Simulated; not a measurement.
# MnGa4 (Im-3m): from the listed cell to zero pressure

Where does the pressure of MnGa4 (Im-3m) vanish?

Program: an electronic-structure code. Level of theory: DFT PBE, scalar-relativistic, plane waves, PAW. These are calculated values, not measurements.

### 1 The system as given

Symmetry: Im-3m, No. 229, cubic system. The conventional cell has a = 5.544 Å, b = 5.544 Å, c = 5.544 Å, α = 90.00°, β = 90.00°, γ = 90.00°. Mn (site symmetry m-3m) has 8 Ga at 2.40 Å as nearest neighbours. Ga (site symmetry -3m) has 2 Mn at 2.40 Å as nearest neighbours.

As a file:

```xyz
5
Lattice="-2.7719 2.7719 2.7719 2.7719 -2.7719 2.7719 2.7719 2.7719 -2.7719" Properties=species:S:1:pos:R:3 pbc="T T T"
Mn    0.0000    0.0000    0.0000
Ga    1.3859    1.3859   -1.3859
Ga    1.3859   -1.3859    1.3859
Ga   -1.3859    1.3859    1.3859
Ga    1.3859    1.3859    1.3859
```

Starting moments: Mn 3.50 μB.

### 2 First run, at the start cell

input.yaml

```yaml
crystal:
  lattice:
    - [-2.77186439, 2.77186439, 2.77186439]
    - [2.77186439, -2.77186439, 2.77186439]
    - [2.77186439, 2.77186439, -2.77186439]
  atoms:
    - { symbol: Mn, position: [0.0, 0.0, 0.0], spin: 3.5 }
    - { symbol: Ga, position: [0.0, 0.0, 0.5] }
    - { symbol: Ga, position: [0.0, 0.5, 0.0] }
    - { symbol: Ga, position: [0.5, 0.0, 0.0] }
    - { symbol: Ga, position: [0.5, 0.5, 0.5] }
basis:
  ecutwfc: 420
  ecutrho_ratio: 4
kpoints:
  mp_grid: { grid: [10, 10, 10] }
hamiltonian:
  xc: pbe
  pseudopotentials: { kind: paw, frozen_core: stored }
scf:
  occupations: { method: gaussian, width: 0.05 }
output:
  forces: true
  stress: true
  eigenvalues: true
  populations: true
magnetization:
  spin_polarized: true
```

Command:

```
dft run input.yaml --threads 2 --pin off --max-ram 5120MiB --backend cpu --events-out ev --progress --plain --runs-dir out
```

Log, cut to the lines that bear on the results:

```text
Warning: RAYON_NUM_THREADS=2 ignored (pool sized by the plan → 2); use --threads N
[...]
Pseudopotentials: kind: paw
Pseudopotential: Mn, paw, valence charge 15, recommended cutoff 420 eV (normal), Mn.paw
Pseudopotential: Ga, paw, valence charge 13, recommended cutoff 420 eV (normal), Ga.paw
Functional definition: PBE
[...]
Crystal: 5 atoms, lattice volume = 85.188 Å³
Basis set: ecut = 420 eV, 1601 PW (Γ), exchange–correlation on 72×72×72 points (8 copies of the dense FFT grid, shifted against one another)
Bands: 43, of which v1, the nominal top of the filled ones, is band 34 counted from 1 (33 counted from 0)
Symmetry: 48 space group operations
Space group: Im-3m (ITA 229), of the structure as read, at distance tolerance 4.4e-5 Å
Magnetic group: BNS 229.140 (UNI 1642), of the structure as read, at distance tolerance 4.4e-5 Å
k-points: 47 of 1000
[...]
Starting moments: Σ|m| = 3.5 μB on 1 of 5 sites
[...]
SCF iter   1: F=—  HF=-19032.141429 eV  |F-HF|=—  |Δ(HF+E_count)|=         —  Δρ=1.03e-1 (↑1.03e-1 ↓8.80e-2)  dr2=2.90e0  dr2_m=6.66e0  M=0.774 μB ∫|m|=1.202 μB  β_m=0.30  ethr=3.10e-3  ⟨swp⟩=6.5  Hψ=14202  notcnv=0  defer=6
[...]
spin=Collinear: Kerker preconditioning applied to the charge; magnetization (m = ρ↑ − ρ↓) channel mixes plain (no charge-response kernel on spin).
[...]
SCF iter  14: F=-19031.739878 eV  HF=-19031.739878 eV  |F-HF|=2.44e-9  |Δ(HF+E_count)|=  2.15e-10  Δρ=8.54e-7 (↑8.54e-7 ↓7.31e-7)  dr2=2.54e-9  dr2_m=3.35e-12  M=0.562 μB ∫|m|=0.784 μB  ethr=1.00e-12  ⟨swp⟩=7.1  Hψ=16215  notcnv=0
[...]
SCF converged after 14 iterations
Magnetization: 0.5621 μB (33.7810 up, 33.2190 down)
Absolute magnetization: 0.7792 μB (∫|ρ↑−ρ↓|, with the PAW one-centre terms)
Spin contamination: 0.0337 ħ² per cell (⟨S²⟩ above its minimum at these occupations)
Per-site moments (μB) at R_I (Å): [(0.6178348945693048, 0.990208303254001), (-0.011289377162445678, 0.990208303254001), (-0.011289377162445654, 0.990208303254001), (-0.011289377162445538, 0.990208303254001), (-0.011289377162445768, 0.990208303254001)]
Free energy (F): -19031.739878 eV
[...]
E sigma→0 (E₀):  -19031.738539 eV
Entropy (-TS):   -0.002679 eV (-0.536 meV/atom)
Fermi energy:    11.257103 eV
[...]
--- Forces (eV/Å), atoms counted from 1 ---
  atom   1  Mn    -0.00000000     0.00000000     0.00000000
  atom   2  Ga     0.00000000     0.00000000    -0.00000000
  atom   3  Ga     0.00000000    -0.00000000    -0.00000000
  atom   4  Ga     0.00000000    -0.00000000    -0.00000000
  atom   5  Ga     0.00000000    -0.00000000     0.00000000
[...]
--- Stress (GPa, compression-positive) ---
        2.762910       0.000000      -0.000000
       -0.000000       2.762910      -0.000000
        0.000000       0.000000       2.762910
  P = ⅓ Tr σ = 2.7629 GPa (27.629 kbar)
--- Band table (eV; the first three rows and the last of 94) ---
[...]
--- Löwdin populations: 5 sites ---
  site symbol       q [e]    m [muB]
     0     Mn     14.5871     0.6583
     1     Ga     13.0700    -0.0227
     2     Ga     13.0700    -0.0227
     3     Ga     13.0700    -0.0227
     4     Ga     13.0700    -0.0227
  spilling = 0.001985 (of n_electrons = 67.000000)
```

It took 52 s on 2 threads of Intel Xeon at 2.50GHz (Skylake/Cascade Lake), shared host; peak memory 0.59 GiB.

Result: volume 17.038 Å³/atom, pressure 2.76 GPa, metallic, moments in the atoms' spheres Mn 0.62 μB.

### 3 A new volume, run 2

input.yaml, as its differences from that of step 2:

```diff
@@ -2,7 +2,7 @@
   lattice:
-    - [-2.77186439, 2.77186439, 2.77186439]
-    - [2.77186439, -2.77186439, 2.77186439]
-    - [2.77186439, 2.77186439, -2.77186439]
+    - [-2.7887796509, 2.7887796509, 2.7887796509]
+    - [2.7887796509, -2.7887796509, 2.7887796509]
+    - [2.7887796509, 2.7887796509, -2.7887796509]
   atoms:
-    - { symbol: Mn, position: [0.0, 0.0, 0.0], spin: 3.5 }
+    - { symbol: Mn, position: [0.0, 0.0, 0.0], spin: 0.68 }
     - { symbol: Ga, position: [0.0, 0.0, 0.5] }
```

Command:

```
dft run input.yaml --threads 2 --pin off --max-ram 5120MiB --backend cpu --events-out ev --progress --plain --runs-dir out
```

Log, cut to the lines that bear on the results:

```text
Warning: RAYON_NUM_THREADS=2 ignored (pool sized by the plan → 2); use --threads N
[...]
[... 4 set-up lines as earlier in the session ...]
[...]
Crystal: 5 atoms, lattice volume = 86.757 Å³
Basis set: ecut = 420 eV, 1721 PW (Γ), exchange–correlation on 72×72×72 points (8 copies of the dense FFT grid, shifted against one another)
Bands: 41, of which v1, the nominal top of the filled ones, is band 34 counted from 1 (33 counted from 0)
[... 2 set-up lines as earlier in the session ...]
Magnetic group: BNS 229.140 (UNI 1642), of the structure as read, at distance tolerance 4.4e-5 Å
k-points: 47 of 1000
[...]
Starting moments: Σ|m| = 0.68 μB on 1 of 5 sites
[...]
Free energy (F): -19031.757884 eV
[...]
E sigma→0 (E₀):  -19031.756530 eV
Entropy (-TS):   -0.002708 eV (-0.542 meV/atom)
Fermi energy:    10.990527 eV
[...]
--- Forces (eV/Å), atoms counted from 1 ---
  atom   1  Mn    -0.00000000     0.00000000    -0.00000000
  atom   2  Ga     0.00000000     0.00000000    -0.00000000
  atom   3  Ga     0.00000000     0.00000000    -0.00000000
  atom   4  Ga     0.00000000     0.00000000    -0.00000000
  atom   5  Ga     0.00000000     0.00000000     0.00000000
[...]
--- Stress (GPa, compression-positive) ---
        0.941256       0.000000       0.000000
       -0.000000       0.941256       0.000000
        0.000000      -0.000000       0.941256
  P = ⅓ Tr σ = 0.9413 GPa (9.413 kbar)
--- Band table (eV; the first three rows and the last of 94) ---
[...]
--- Löwdin populations: 5 sites ---
  site symbol       q [e]    m [muB]
     0     Mn     14.5744     0.6841
     1     Ga     13.0733    -0.0262
     2     Ga     13.0733    -0.0262
     3     Ga     13.0733    -0.0262
     4     Ga     13.0733    -0.0262
  spilling = 0.001973 (of n_electrons = 67.000000)
```

It took 46 s on 2 threads of Intel Xeon at 2.50GHz (Skylake/Cascade Lake), shared host; peak memory 0.59 GiB.

Read off: volume 17.351 Å³/atom, pressure 0.94 GPa, no gap, moments in the atoms' spheres Mn 0.64 μB.

### 4 Volume adjusted, run 3

input.yaml, as its differences from that of step 3:

```diff
@@ -2,7 +2,7 @@
   lattice:
-    - [-2.7887796509, 2.7887796509, 2.7887796509]
-    - [2.7887796509, -2.7887796509, 2.7887796509]
-    - [2.7887796509, 2.7887796509, -2.7887796509]
+    - [-2.7981404354, 2.7981404354, 2.7981404354]
+    - [2.7981404354, -2.7981404354, 2.7981404354]
+    - [2.7981404354, 2.7981404354, -2.7981404354]
   atoms:
-    - { symbol: Mn, position: [0.0, 0.0, 0.0], spin: 0.68 }
+    - { symbol: Mn, position: [0.0, 0.0, 0.0], spin: 0.71 }
     - { symbol: Ga, position: [0.0, 0.0, 0.5] }
```

Command:

```
dft run input.yaml --threads 2 --pin off --max-ram 5120MiB --backend cpu --events-out ev --progress --plain --runs-dir out
```

Log, cut to the lines that bear on the results:

```text
Warning: RAYON_NUM_THREADS=2 ignored (pool sized by the plan → 2); use --threads N
[...]
[... 4 set-up lines as earlier in the session ...]
[...]
Crystal: 5 atoms, lattice volume = 87.633 Å³
Basis set: ecut = 420 eV, 1721 PW (Γ), exchange–correlation on 72×72×72 points (8 copies of the dense FFT grid, shifted against one another)
Bands: 41, of which v1, the nominal top of the filled ones, is band 34 counted from 1 (33 counted from 0)
[... 2 set-up lines as earlier in the session ...]
Magnetic group: BNS 229.140 (UNI 1642), of the structure as read, at distance tolerance 4.4e-5 Å
k-points: 47 of 1000
[...]
Starting moments: Σ|m| = 0.71 μB on 1 of 5 sites
[...]
Free energy (F): -19031.760425 eV
[...]
E sigma→0 (E₀):  -19031.759071 eV
Entropy (-TS):   -0.002709 eV (-0.542 meV/atom)
Fermi energy:    10.845078 eV
[...]
--- Forces (eV/Å), atoms counted from 1 ---
  atom   1  Mn    -0.00000000     0.00000000    -0.00000000
  atom   2  Ga     0.00000000     0.00000000    -0.00000000
  atom   3  Ga     0.00000000    -0.00000000    -0.00000000
  atom   4  Ga     0.00000000    -0.00000000    -0.00000000
  atom   5  Ga     0.00000000     0.00000000     0.00000000
[...]
--- Stress (GPa, compression-positive) ---
        0.002282      -0.000000      -0.000000
        0.000000       0.002282       0.000000
        0.000000       0.000000       0.002282
  P = ⅓ Tr σ = 0.0023 GPa (0.023 kbar)
--- Band table (eV; the first three rows and the last of 94) ---
[...]
--- Löwdin populations: 5 sites ---
  site symbol       q [e]    m [muB]
     0     Mn     14.5675     0.6978
     1     Ga     13.0752    -0.0283
     2     Ga     13.0752    -0.0283
     3     Ga     13.0752    -0.0283
     4     Ga     13.0752    -0.0283
  spilling = 0.001968 (of n_electrons = 67.000000)
```

Wall time 46 s (2 threads of Intel Xeon at 2.50GHz (Skylake/Cascade Lake), shared host); peak memory 0.59 GiB.

This gives: volume 17.527 Å³/atom, pressure 0.00 GPa, metallic, moments in the atoms' spheres Mn 0.66 μB.

### 5 The runs together

```csv
run,functional,volume (Å³/atom),pressure (GPa),energy from the first of its functional (meV/atom),k mesh
1,PBE,17.038,2.76,0.0,10×10×10
2,PBE,17.351,0.94,-3.6,10×10×10
3,PBE,17.527,0.00,-4.1,10×10×10
```

### 6 What came out

```
              quantity                                                                      value
                volume                                                             17.527 Å³/atom
              pressure                                                                   0.00 GPa
     conventional cell  a = 5.596 Å, b = 5.596 Å, c = 5.596 Å, α = 90.00°, β = 90.00°, γ = 90.00°
       gap on the mesh                                                               none (metal)
moments in the spheres                                                                 Mn 0.66 μB
```

What this shows: The volume went from 17.04 to 17.53 Å³/atom (+2.9 %), where 0.00 GPa is left. Only the order of the starting moments is followed; others weren't tried in this session.
